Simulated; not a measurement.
# Si on an Al site in AlGaN2, part 3 of 3

What does a Si on an Al site cost in AlGaN2, and how do its neighbours move? It is set in a cell of 8 host atoms, in the charges +1, 0, -1.

DFT PBE, scalar-relativistic, plane waves, PAW. The steps go on from the part before.

**7. Relaxing the defect, charge -1**


The input, input.yaml:

```yaml
crystal:
  lattice:
    - [0.0, 0.0, 4.4631407588]
    - [3.1682734759, -3.1682734759, 0.0]
    - [3.1682734759, 3.1682734759, 0.0]
  atoms:
    - { symbol: Si, position: [0.5, 0.0, 0.5] }
    - { symbol: Al, position: [0.5, 0.5, 0.0] }
    - { symbol: Ga, position: [0.0, 0.5, 0.5] }
    - { symbol: Ga, position: [0.0, 0.0, 0.0] }
    - { symbol: "N", position: [0.7239555855, 0.2385142554, 0.2614857446] }
    - { symbol: "N", position: [0.7239555855, 0.7614857446, 0.7385142554] }
    - { symbol: "N", position: [0.2760444145, 0.7614857446, 0.2614857446] }
    - { symbol: "N", position: [0.2760444145, 0.2385142554, 0.7385142554] }
  host:
    lattice:
      - [3.1682734759, 0.0, 0.0]
      - [0.0, 3.1682734759, 0.0]
      - [0.0, 0.0, 4.4631407588]
    atoms:
      - { symbol: Al, position: [0.5, 0.5, 0.5] }
      - { symbol: Ga, position: [0.0, 0.0, 0.0] }
      - { symbol: "N", position: [0.5, 0.0, 0.7382749162] }
      - { symbol: "N", position: [0.0, 0.5, 0.2617250838] }
total_charge: -1
basis:
  ecutwfc: 420
  xc_grid: 2
kpoints:
  mp_grid: { grid: [3, 3, 3], shift: [0.0, 0.0, 0.0] }
hamiltonian:
  xc: pbe
scf:
  occupations: { method: gaussian, width: 0.01 }
output:
  forces: true
  stress: false
  eigenvalues: true
  charged_corrections:
    defect_position: [0.5, 0.0, 0.5]
    epsilon: [[9.6244, 0.0, 0.0], [0.0, 9.6244, 0.0], [0.0, 0.0, 9.6691]]
  write_density: true
  write_potential: true
  elf: true
  volumetric_format: npy
relax:
  adjacent_minimum: "off"
  f_tol: 0.025
  max_steps: 45
```

Launch:

```
$ dft run input.yaml --threads 4 --pin off --max-ram 10240MiB --backend cpu --events-out ev --progress --plain --runs-dir out
```

Log:

```text
Warning: RAYON_NUM_THREADS=4 ignored (pool sized by the plan → 4); use --threads N
Engine: dft, x86_64-unknown-linux-gnu
Pseudopotentials: kind: paw
Pseudopotential: Si, paw, valence charge 4, recommended cutoff 420 eV (normal), Si.paw
Pseudopotential: Al, paw, valence charge 3, recommended cutoff 420 eV (normal), Al.paw
Pseudopotential: Ga, paw, valence charge 13, recommended cutoff 420 eV (normal), Ga.paw
Pseudopotential: N, paw, valence charge 5, recommended cutoff 420 eV (normal), N.paw
Functional definition: PBE
  parameter kappa = 0.804
  parameter beta = 0.06672455060314922
  exchange = pbe_x(kappa = kappa, mu = beta*pi^2/3)
  correlation = pbe_c(beta = beta)
Crystal: 8 atoms, lattice volume = 89.602 Å³
Basis set: ecut = 420 eV, 1759 PW (Γ), exchange–correlation on 60×60×60 points (8 copies of the dense FFT grid, shifted against one another)
Bands: 35, of which v1, the nominal top of the filled ones, is band 27 counted from 1 (26 counted from 0)
Symmetry: 8 space group operations
Space group: P-42m (ITA 111), of the structure as read, at distance tolerance 4.5e-5 Å
k-points: 6 of 27 (time reversal used)
Non-local potential: Si, projectors of the file, l = 0: 2, l = 1: 2, l = 2: 2
Non-local potential: Al, projectors of the file, l = 0: 2, l = 1: 2, l = 2: 1
Non-local potential: Ga, projectors of the file, l = 0: 2, l = 1: 2, l = 2: 3, l = 3: 1
Non-local potential: N, projectors of the file, l = 0: 2, l = 1: 2, l = 2: 1
PAW form: soft (Blöchl's): semilocal exchange-correlation on the pseudo side does not see the compensation charge
PAW one-centre angular grid: Si, 110 points (default); XC on 64 Gauss nodes
PAW one-centre angular grid: Al, 110 points (default); XC on 64 Gauss nodes
PAW one-centre angular grid: Ga, 590 points (default); XC on 64 Gauss nodes
PAW one-centre angular grid: N, 110 points (default); XC on 64 Gauss nodes
Initial density: superposition of atomic densities (neutral atoms scaled as one to the charged cell's electrons: chi_scale 0, normalization atom), corrected by the library's trained network
Initial wavefunctions: pseudopotential atomic-orbital guess
Functional: x = pbe(κ = 0.804, μ = 0.2195149727645171), c = pbe(β = 0.06672455060314922)
SCF iter   1: F=—  HF=-10268.745040 eV  |F-HF|=—  |Δ(HF+E_count)|=         —  Δρ=7.03e-2  dr2=3.38e0  ethr=1.77e-3  ⟨swp⟩=7.2  Hψ=1028  notcnv=0
preconditioner: auto → Resta (q_TF=auto, 2.507 Å⁻¹)  ε∞=5.3  [insulator: Δε(μ)=0.314 eV  Ē_g=13.931 eV  σ=0.010 eV  W_gap=0.63  n_scr=26 (ndim 8)  ℏωp=28.8 eV  f_vac=0.000  D(μ)=31.78/eV (n_scr^D=750)  ε∞_Penn≈5.3]
SCF iter   2: F=—  HF=-10267.640959 eV  |F-HF|=—  |Δ(HF+E_count)|=    1.10e0  Δρ=1.86e-2  dr2=4.29e-1  ethr=1.77e-3  ⟨swp⟩=2.7  Hψ=458  notcnv=0  defer=13
SCF iter   3: F=—  HF=-10267.441895 eV  |F-HF|=—  |Δ(HF+E_count)|=   1.99e-1  Δρ=1.11e-2  dr2=1.42e-1  ethr=7.95e-4  ⟨swp⟩=2.0  Hψ=379  notcnv=0  defer=13
SCF iter   4: F=—  HF=-10267.408230 eV  |F-HF|=—  |Δ(HF+E_count)|=   3.37e-2  Δρ=3.75e-3  dr2=1.03e-2  ethr=2.62e-4  ⟨swp⟩=2.5  Hψ=377  notcnv=0  defer=13
SCF iter   5: F=—  HF=-10267.413698 eV  |F-HF|=—  |Δ(HF+E_count)|=   5.47e-3  Δρ=1.12e-3  dr2=5.52e-4  ethr=1.91e-5  ⟨swp⟩=2.8  Hψ=410  notcnv=0  defer=13
SCF iter   6: F=—  HF=-10267.413619 eV  |F-HF|=—  |Δ(HF+E_count)|=   7.87e-5  Δρ=1.36e-4  dr2=1.37e-5  ethr=2.89e-8  ⟨swp⟩=15.3  Hψ=1889  notcnv=0
SCF iter   7: F=-10267.413630 eV  HF=-10267.413630 eV  |F-HF|=4.74e-9  |Δ(HF+E_count)|=   1.10e-5  Δρ=1.97e-5  dr2=3.33e-7  ethr=2.55e-8  ⟨swp⟩=9.7  Hψ=1748  notcnv=0
SCF 1 converged in 7 iterations: F = -10267.413630 eV  dr2 = 3.33e-7
relax step   1: F+E_penalty+E_count = -10267.41362998 eV  Δ(F+E_penalty+E_count) = +0.000e0 eV  max|allowed force component| = 4.845e-1 eV/Å  Δτ_max = 0.0000 Å  (7 SCF iters, dr2 threshold 1.56e-5 eV, accepted)
Initial density: handed on by an earlier stage of this run
Initial wavefunctions: those handed on with the density
iter 1 solved again at ethr=1.69e-6 eV; its pass at ethr=3.10e-3 eV (dr2=9.13e-4 eV) is discarded
SCF iter   1: F=—  HF=-10267.440086 eV  |F-HF|=—  |Δ(HF+E_count)|=         —  Δρ=1.26e-3  dr2=9.79e-4  ethr=1.69e-6  ⟨swp⟩=2.5  Hψ=677  notcnv=0  defer=13
preconditioner: auto → Resta (q_TF=auto, 2.507 Å⁻¹)  ε∞=4.5  [insulator: Δε(μ)=0.226 eV  Ē_g=15.311 eV  σ=0.010 eV  W_gap=0.62  n_scr=26 (ndim 8)  ℏωp=28.8 eV  f_vac=0.000  D(μ)=31.78/eV (n_scr^D=750)  ε∞_Penn≈4.5]
SCF iter   2: F=—  HF=-10267.439923 eV  |F-HF|=—  |Δ(HF+E_count)|=   1.63e-4  Δρ=6.82e-4  dr2=2.50e-4  ethr=1.69e-6  ⟨swp⟩=2.3  Hψ=254  notcnv=0  defer=13
SCF iter   3: F=—  HF=-10267.439927 eV  |F-HF|=—  |Δ(HF+E_count)|=   3.98e-6  Δρ=1.11e-4  dr2=8.55e-6  ethr=4.64e-7  ⟨swp⟩=2.0  Hψ=266  notcnv=0  defer=13
iter 4 did not close the SCF: its close was put off for the readings that it lacked (scf_convergence_deferred on its scf_iter line)
SCF iter   4: F=-10267.439924 eV  HF=-10267.439928 eV  |F-HF|=4.27e-6  |Δ(HF+E_count)|=   1.32e-6  Δρ=5.22e-5  dr2=1.92e-6  ethr=1.58e-8  ⟨swp⟩=2.0  Hψ=349  notcnv=0  defer=13
iter 5 did not close the SCF: its close was put off for the readings that it lacked (scf_convergence_deferred on its scf_iter line)
SCF iter   5: F=-10267.439927 eV  HF=-10267.439927 eV  |F-HF|=3.05e-8  |Δ(HF+E_count)|=   1.47e-6  Δρ=1.38e-5  dr2=2.00e-7  ethr=3.55e-9  ⟨swp⟩=2.0  Hψ=357  notcnv=0  defer=13
SCF iter   6: F=-10267.439927 eV  HF=-10267.439927 eV  |F-HF|=2.09e-9  |Δ(HF+E_count)|=   1.86e-8  Δρ=3.80e-6  dr2=1.21e-8  ethr=3.71e-10  ⟨swp⟩=11.7  Hψ=1435  notcnv=0
SCF 2 converged in 6 iterations: F = -10267.439927 eV  dr2 = 1.21e-8
relax step   2: F+E_penalty+E_count = -10267.43992687 eV  Δ(F+E_penalty+E_count) = -2.630e-2 eV  max|allowed force component| = 3.724e-1 eV/Å  Δτ_max = 0.0115 Å  (6 SCF iters, dr2 threshold 1.47e-5 eV, accepted)
SCF iter   1: F=—  HF=-10267.469505 eV  |F-HF|=—  |Δ(HF+E_count)|=         —  Δρ=3.85e-3  dr2=1.08e-2  ethr=1.54e-4  ⟨swp⟩=4.3  Hψ=572  notcnv=0  defer=15
preconditioner: auto → Resta (q_TF=auto, 2.507 Å⁻¹)  ε∞=4.5  [insulator: Δε(μ)=0.032 eV  Ē_g=15.307 eV  σ=0.010 eV  W_gap=0.62  n_scr=26 (ndim 8)  ℏωp=28.8 eV  f_vac=0.000  D(μ)=31.78/eV (n_scr^D=750)  ε∞_Penn≈4.5]
SCF iter   2: F=—  HF=-10267.467914 eV  |F-HF|=—  |Δ(HF+E_count)|=   1.59e-3  Δρ=2.05e-3  dr2=2.72e-3  ethr=1.99e-5  ⟨swp⟩=2.2  Hψ=290  notcnv=0  defer=15
SCF iter   3: F=—  HF=-10267.467646 eV  |F-HF|=—  |Δ(HF+E_count)|=   2.68e-4  Δρ=3.30e-4  dr2=8.34e-5  ethr=5.04e-6  ⟨swp⟩=2.2  Hψ=301  notcnv=0  defer=15
SCF iter   4: F=—  HF=-10267.467648 eV  |F-HF|=—  |Δ(HF+E_count)|=   2.79e-6  Δρ=1.49e-4  dr2=1.77e-5  ethr=1.54e-7  ⟨swp⟩=2.0  Hψ=350  notcnv=0  defer=15
iter 5 did not close the SCF: its close was put off for the readings that it lacked (scf_convergence_deferred on its scf_iter line)
SCF iter   5: F=-10267.467638 eV  HF=-10267.467639 eV  |F-HF|=1.07e-6  |Δ(HF+E_count)|=   9.10e-6  Δρ=4.62e-5  dr2=2.08e-6  ethr=3.27e-8  ⟨swp⟩=2.0  Hψ=355  notcnv=0  defer=15
SCF iter   6: F=-10267.467639 eV  HF=-10267.467639 eV  |F-HF|=2.18e-8  |Δ(HF+E_count)|=   2.03e-7  Δρ=1.39e-5  dr2=1.67e-7  ethr=3.84e-9  ⟨swp⟩=13.7  Hψ=1605  notcnv=0
SCF 3 converged in 6 iterations: F = -10267.467639 eV  dr2 = 1.67e-7
relax step   3: F+E_penalty+E_count = -10267.46763909 eV  Δ(F+E_penalty+E_count) = -2.771e-2 eV  max|allowed force component| = 7.501e-2 eV/Å  Δτ_max = 0.0337 Å  (6 SCF iters, dr2 threshold 8.67e-6 eV, accepted)
SCF iter   1: F=—  HF=-10267.468882 eV  |F-HF|=—  |Δ(HF+E_count)|=         —  Δρ=6.16e-4  dr2=2.93e-4  ethr=5.24e-6  ⟨swp⟩=3.2  Hψ=531  notcnv=0  defer=15
preconditioner: auto → Resta (q_TF=auto, 2.507 Å⁻¹)  ε∞=4.5  [insulator: Δε(μ)=0.072 eV  Ē_g=15.306 eV  σ=0.010 eV  W_gap=0.62  n_scr=26 (ndim 8)  ℏωp=28.8 eV  f_vac=0.000  D(μ)=31.78/eV (n_scr^D=750)  ε∞_Penn≈4.5]
SCF iter   2: F=—  HF=-10267.468833 eV  |F-HF|=—  |Δ(HF+E_count)|=   4.91e-5  Δρ=3.27e-4  dr2=7.19e-5  ethr=5.43e-7  ⟨swp⟩=1.2  Hψ=259  notcnv=0  defer=15
SCF iter   3: F=—  HF=-10267.468758 eV  |F-HF|=—  |Δ(HF+E_count)|=   7.51e-5  Δρ=5.00e-5  dr2=1.73e-6  ethr=1.33e-7  ⟨swp⟩=2.0  Hψ=272  notcnv=0  defer=15
SCF iter   4: F=—  HF=-10267.468758 eV  |F-HF|=—  |Δ(HF+E_count)|=   8.32e-8  Δρ=2.38e-5  dr2=4.08e-7  ethr=3.20e-9  ⟨swp⟩=2.0  Hψ=350  notcnv=0  defer=15
iter 5 did not close the SCF: its close was put off for the readings that it lacked (scf_convergence_deferred on its scf_iter line)
SCF iter   5: F=-10267.468758 eV  HF=-10267.468758 eV  |F-HF|=5.72e-9  |Δ(HF+E_count)|=   2.44e-7  Δρ=6.04e-6  dr2=3.66e-8  ethr=7.56e-10  ⟨swp⟩=2.0  Hψ=355  notcnv=0  defer=15
SCF iter   6: F=-10267.468758 eV  HF=-10267.468758 eV  |F-HF|=4.77e-10  |Δ(HF+E_count)|=   2.35e-9  Δρ=1.81e-6  dr2=2.88e-9  ethr=6.77e-11  ⟨swp⟩=10.5  Hψ=1370  notcnv=0
SCF 4 converged in 6 iterations: F = -10267.468758 eV  dr2 = 2.88e-9
relax step   4: F+E_penalty+E_count = -10267.46875782 eV  Δ(F+E_penalty+E_count) = -1.119e-3 eV  max|allowed force component| = 4.323e-3 eV/Å  Δτ_max = 0.0055 Å  (6 SCF iters, accepted)
SCF converged after 6 iterations
Free energy (F): -10267.468758 eV
Harris-Foulkes:  -10267.468758 eV  (|F-HF|=4.77e-10)
Internal energy: -10267.467169 eV  (E = F + TS)
E sigma→0 (E₀):  -10267.467963 eV
Entropy (-TS):   -0.001589 eV (-0.199 meV/atom)
Fermi energy:    12.780705 eV
--- Per-component energies (eV) ---
  E_band       = 6.735424
  E_kinetic    = 846.101818
  E_local      = -4823.204612  (includes V_loc(G=0)·N_el)
  E_nonlocal   = 1077.576816
  E_hartree    = 2169.544135
  E_xc         = -486.986378
  E_vxc        = -515.406557  (∫ρ·V_xc dr)
  E_paw        = -5474.588187  (= ΣΔE_a)
  E_vpaw       = -917.420472  (= ΣTr[D̂ρ^β])
  E_aug_tail   = 0.000149  (compensation charges beyond the density's cutoff)
  E_ewald      = -3575.910908
  E_smearing   = -0.001589  (= −TS)
  E_closure    = 0.000000  (closes the sum)
  E_deformation_potential = -17.211785  (in the stress; not in F)
  Σ components = -10267.468758   (vs F -10267.468758, Δ=0.00e0)
--- Forces (eV/Å), atoms counted from 1 ---
  atom   1  Si    -0.00000000     0.00000000    -0.00000000
  atom   2  Al     0.00000000     0.00000000    -0.00000000
  atom   3  Ga    -0.00000000    -0.00000000     0.00000000
  atom   4  Ga    -0.00000000     0.00000000     0.00000000
  atom   5  N     -0.00000000    -0.00432274    -0.00365146
  atom   6  N     -0.00000000     0.00432274    -0.00365146
  atom   7  N     -0.00432274     0.00000000     0.00365146
  atom   8  N      0.00432274     0.00000000     0.00365146
  max |Σ_I F_I| component: 2.22e-16 eV/Å
--- Charged-cell corrections in eV (Makov–Payne, q = -1.000 e, ε = [9.624, 9.624, 9.669]) ---
  F (periodic)     = -10267.468758  (uncorrected; the corrections below are reported, never added to it)
  E_corr1          = +0.473592  (monopole, q²α_M/2ε̄L, of the cell on which ε is isotropic)
  F Makov-Payne    = -10266.995166  (F + E_corr1; no measured alignment; for a localised charge, not one spread in a band: unchecked)
  no potential alignment in this run, which stands beside a crystal: run the host's input off dft write-host-input, and read the two finished runs by dft place-levels (neither reads a slab, a wire or a sheet, whose cell leaves a vacuum)
--- Band table (eV; the first three rows and the last of 6) ---
  k-point 0: bands = ["-7.7302", "-5.7242", "-5.7242", "-5.6507", "-4.7519", "-4.7071", "-4.7071", "-4.6828", "-4.6109", "-4.5774", "-4.5734", "-3.8612", "-3.7479", "-3.7479", "1.0594", "2.4691", "2.9759", "5.0017", "5.0017", "5.0347", "6.1103", "6.1103", "6.2242", "7.3060", "7.9028", "7.9028", "10.3119", "11.1547", "11.1547", "11.8262", "13.4697", "14.7081", "15.8944", "18.4880", "18.4880"]
  k-point 1: bands = ["-7.3105", "-6.0651", "-5.7252", "-5.6612", "-4.7299", "-4.7289", "-4.6991", "-4.6575", "-4.6536", "-4.6223", "-4.5954", "-4.2877", "-3.7486", "-3.6171", "1.6701", "3.1847", "3.6243", "4.3238", "4.4385", "4.5555", "5.0868", "6.0555", "6.2046", "6.4410", "7.2170", "7.5529", "11.9250", "12.1562", "12.9610", "13.0851", "14.4726", "15.8443", "17.0122", "17.5068", "18.6506"]
  k-point 2: bands = ["-6.9588", "-6.0281", "-5.8576", "-5.7581", "-4.7478", "-4.7082", "-4.6923", "-4.6704", "-4.6676", "-4.6231", "-4.5527", "-4.1685", "-4.1463", "-3.7060", "2.1728", "2.8449", "3.1598", "3.9164", "4.3678", "4.6965", "5.2081", "5.8598", "6.2970", "6.6254", "6.8229", "7.8503", "12.9766", "13.0613", "13.5593", "13.7753", "15.4992", "15.7051", "16.8372", "17.2686", "17.9868"]
  k-point 5: bands = ["-6.8050", "-6.0237", "-5.8094", "-5.7902", "-4.7123", "-4.7057", "-4.6918", "-4.6610", "-4.6419", "-4.6171", "-4.4952", "-4.1167", "-4.1103", "-3.8789", "1.3674", "1.9658", "2.2299", "2.9586", "5.2240", "5.7226", "5.8227", "6.5183", "6.6797", "7.2913", "7.4573", "7.6579", "12.4445", "13.4109", "13.5896", "14.4845", "15.1385", "15.5890", "15.9372", "17.6472", "17.8655"]
--- Relaxed structure (4 steps of the walk, 4 accepted, 0 SCFs on fresh bases) ---
  F+E_penalty+E_count = -10267.46875782 eV   max|allowed force component| = 4.323e-3 eV/Å
  atoms:
    - { symbol: Si, position: [0.5, 0.0, 0.5] }
    - { symbol: Al, position: [0.5, 0.5, 0.0] }
    - { symbol: Ga, position: [1.943388714053487e-19, 0.5, 0.5] }
    - { symbol: Ga, position: [1.943388714053487e-19, 6.84411986990814e-20, 6.844119869908128e-20] }
    - { symbol: N, position: [0.7175017498256107, 0.23417320917591125, 0.2658267908240888] }
    - { symbol: N, position: [0.7175017498256107, 0.7658267908240888, 0.7341732091759114] }
    - { symbol: N, position: [0.28249825017438945, 0.7658267908240887, 0.26582679082408867] }
    - { symbol: N, position: [0.28249825017438945, 0.23417320917591133, 0.7341732091759114] }
```

Wall time 1.8 s (4 threads of AMD EPYC 9R45 (Zen 5), shared host); peak memory 0.44 GiB.

Step by step:

```
step  energy from step 1 (eV/cell)  largest force component (eV/Å)
   1                        0.0000                          0.4845
   2                       -0.0263                          0.3724
   3                       -0.0540                          0.0750
   4                       -0.0551                          0.0043
```

Step 1 is the start.

The largest move, 0.04 Å, is shared by several atoms, N7 among them.

For the maps the cell is shifted so that the defect's site lies at its middle.

Density in a lattice plane of the grid's cell (edges 4.46 and 4.48 Å, at 0.522 of the third edge), which holds Si and Ga.

Values in e/Å³, 12 rows by 12 columns:
```
12.36  3.68  0.63  0.25  0.14  0.09  0.07  0.09  0.14  0.25  0.63  3.68
 0.93  0.62  0.37  0.29  0.23  0.16  0.13  0.16  0.22  0.29  0.37  0.62
 0.22  0.23  0.28  0.34  0.35  0.30  0.26  0.30  0.35  0.34  0.28  0.23
 0.10  0.12  0.20  0.33  0.43  0.42  0.37  0.42  0.43  0.33  0.20  0.12
 0.05  0.07  0.14  0.27  0.40  0.31  0.19  0.31  0.40  0.27  0.14  0.07
 0.02  0.05  0.11  0.23  0.33  0.18  0.08  0.18  0.33  0.23  0.11  0.05
 0.05  0.07  0.14  0.27  0.40  0.31  0.19  0.31  0.40  0.27  0.14  0.07
 0.10  0.12  0.20  0.33  0.43  0.42  0.37  0.42  0.43  0.33  0.20  0.12
 0.22  0.23  0.28  0.34  0.35  0.30  0.26  0.30  0.35  0.34  0.28  0.23
 0.93  0.62  0.37  0.29  0.22  0.16  0.13  0.16  0.23  0.29  0.37  0.62
12.36  3.68  0.63  0.25  0.14  0.09  0.07  0.09  0.14  0.25  0.63  3.68
52.55 12.47  0.95  0.24  0.11  0.06  0.05  0.06  0.11  0.24  0.95 12.47
```
Columns run along the first of these edges and rows up along the second, over one cell in 12 and 12 even steps from the bottom left corner. Atoms in the plane (fractional): Si at (0.50, 0.50), Ga at (0.00, 1.00).

ELF in the same plane.

Ten even steps from ' ' (0.00) to '@' (0.62):
```
      ::------::....          ....::------::    
  ..::----------::::..      ....::----------::..
::::----====++++==--::......::--==++++====----::
--------++**####**++--::::::--++**####**++------
::::--==++####%%%%##++======++##%%%%####++==--::
::::::==++##%%@@@@@@##**++**##@@@@@@%%##++==::::
......--==**##@@@@@@##++==++##@@@@@@##**==::....
    ....::==**##%%##++--::--++##%%##**==::....  
      ....--==++++==----------==++++==--....    
        ..::--====--::==++==::--====--::..      
      ....--==++++==----------==++++==--....    
    ....::==**##%%##++--::--++##%%##**==::....  
......::==**##@@@@@@##++==++##@@@@@@##**==--....
::::::==++##%%@@@@@@##**++**##@@@@@@%%##++==::::
::::--==++####%%%%##++======++##%%%%####++==--::
--------++**####**++--::::::--++**####**++------
::::----====++++==--::......::--==++++====----::
  ..::----------::....      ..::::----------::..
      ::------::....          ....::------::    
%%    ..----::::..              ..::::----..    
```
Columns run along the first of these edges and rows up along the second, over one cell in 24 and 20 even steps from the bottom left corner. Atoms in the plane (fractional): Si at (0.50, 0.50), Ga at (0.00, 1.00).

Both are smooth fields of the valence electrons: close to the nuclei they are not physical.

Maxima of ELF outside the ion cores: 0.89 on the N–Al line, 0.8 Å from N; 0.88 on the N–Si line, 0.8 Å from N; 0.84 on the N–Ga line, 0.7 Å from N.

**8. Putting the energies together**

| charge | E(defect cell) - E(host) (eV) | image and alignment correction (eV) | over the neutral state, Fermi level at the valence top (eV) | formation energy (eV) | moment over the host's (μB) | largest move (Å) | neighbours |
| --- | --- | --- | --- | --- | --- | --- | --- |
| +1 | -107.966 | 0.636 | -3.332 | -0.94 | 0.00 | 0.09 | 4 N at 1.82 Å |
| 0 | -95.918 | 0.000 | 0.000 | 2.39 | 0.04 | 0.10 | 4 N at 1.81 Å |
| -1 | -83.261 | 0.290 | 4.866 | 7.25 | 0.00 | 0.14 | 4 N at 1.77 Å |

Atoms are taken from and returned to the elements' standard states: Al -537.504 eV, Si -635.809 eV an atom at this level. Charged cells are corrected for image charges with the static dielectric tensor and aligned with the host's potential at far atoms (dft place-levels); the valence top of the host lies at 8.080 eV on the runs' scale, and no band-filling term is added.

```
Fermi level (eV)  charge +1  charge 0  charge -1
            0.00      -0.94      2.39       7.25
            0.66      -0.28      2.39       6.59
            1.32       0.38      2.39       5.93
            1.98       1.04      2.39       5.27
            2.65       1.70      2.39       4.61
```

**9. Outcome**

The summary covers parts 1 to 3.

```
                                                  quantity                                                           value
                                 formation energy, neutral                                                         2.39 eV
                                           moment, neutral                                                         0.04 μB
nearest atoms after relaxation, one image of each, neutral                                                   4 N at 1.81 Å
                        level (+1/0) above the valence top                                       3.33 eV (outside the gap)
                        level (0/-1) above the valence top                                       4.87 eV (outside the gap)
          step 5, run with ecutwfc 250 eV (against step 3)  +790.3 meV/atom; the largest force goes from 0.01 to 0.03 eV/Å
```

What this shows: Forming the neutral defect takes 2.39 eV with the elements as reservoirs. The neutral defect adds no moment in this cell, where a carrier can spread over band states. Among the charges computed the stable one is +1 at the valence top and stays so across the gap of 2.65 eV. In charges 0 and -1 the extra carrier would gain by moving to a band edge of the host at this level and cell size; a small cell and a semilocal functional both favour that, so a real bound level isn't ruled out. The alignment term, up to 0.18 eV here, is marked as doubtful by the program in a cell of this size. Levels are placed in the host's Kohn-Sham gap, which is usually too small at this level and squeezes them. With 8 host sites the defect feels its images, so energies are good to tenths of an eV at best. A distortion of lower symmetry was not tried. Where the defect's electrons or holes spill into a band, band filling in so small a cell adds more. Some runs ended without the moments they were started with. Some metallic runs here have no spin polarisation while others do, so their energies compare only roughly.
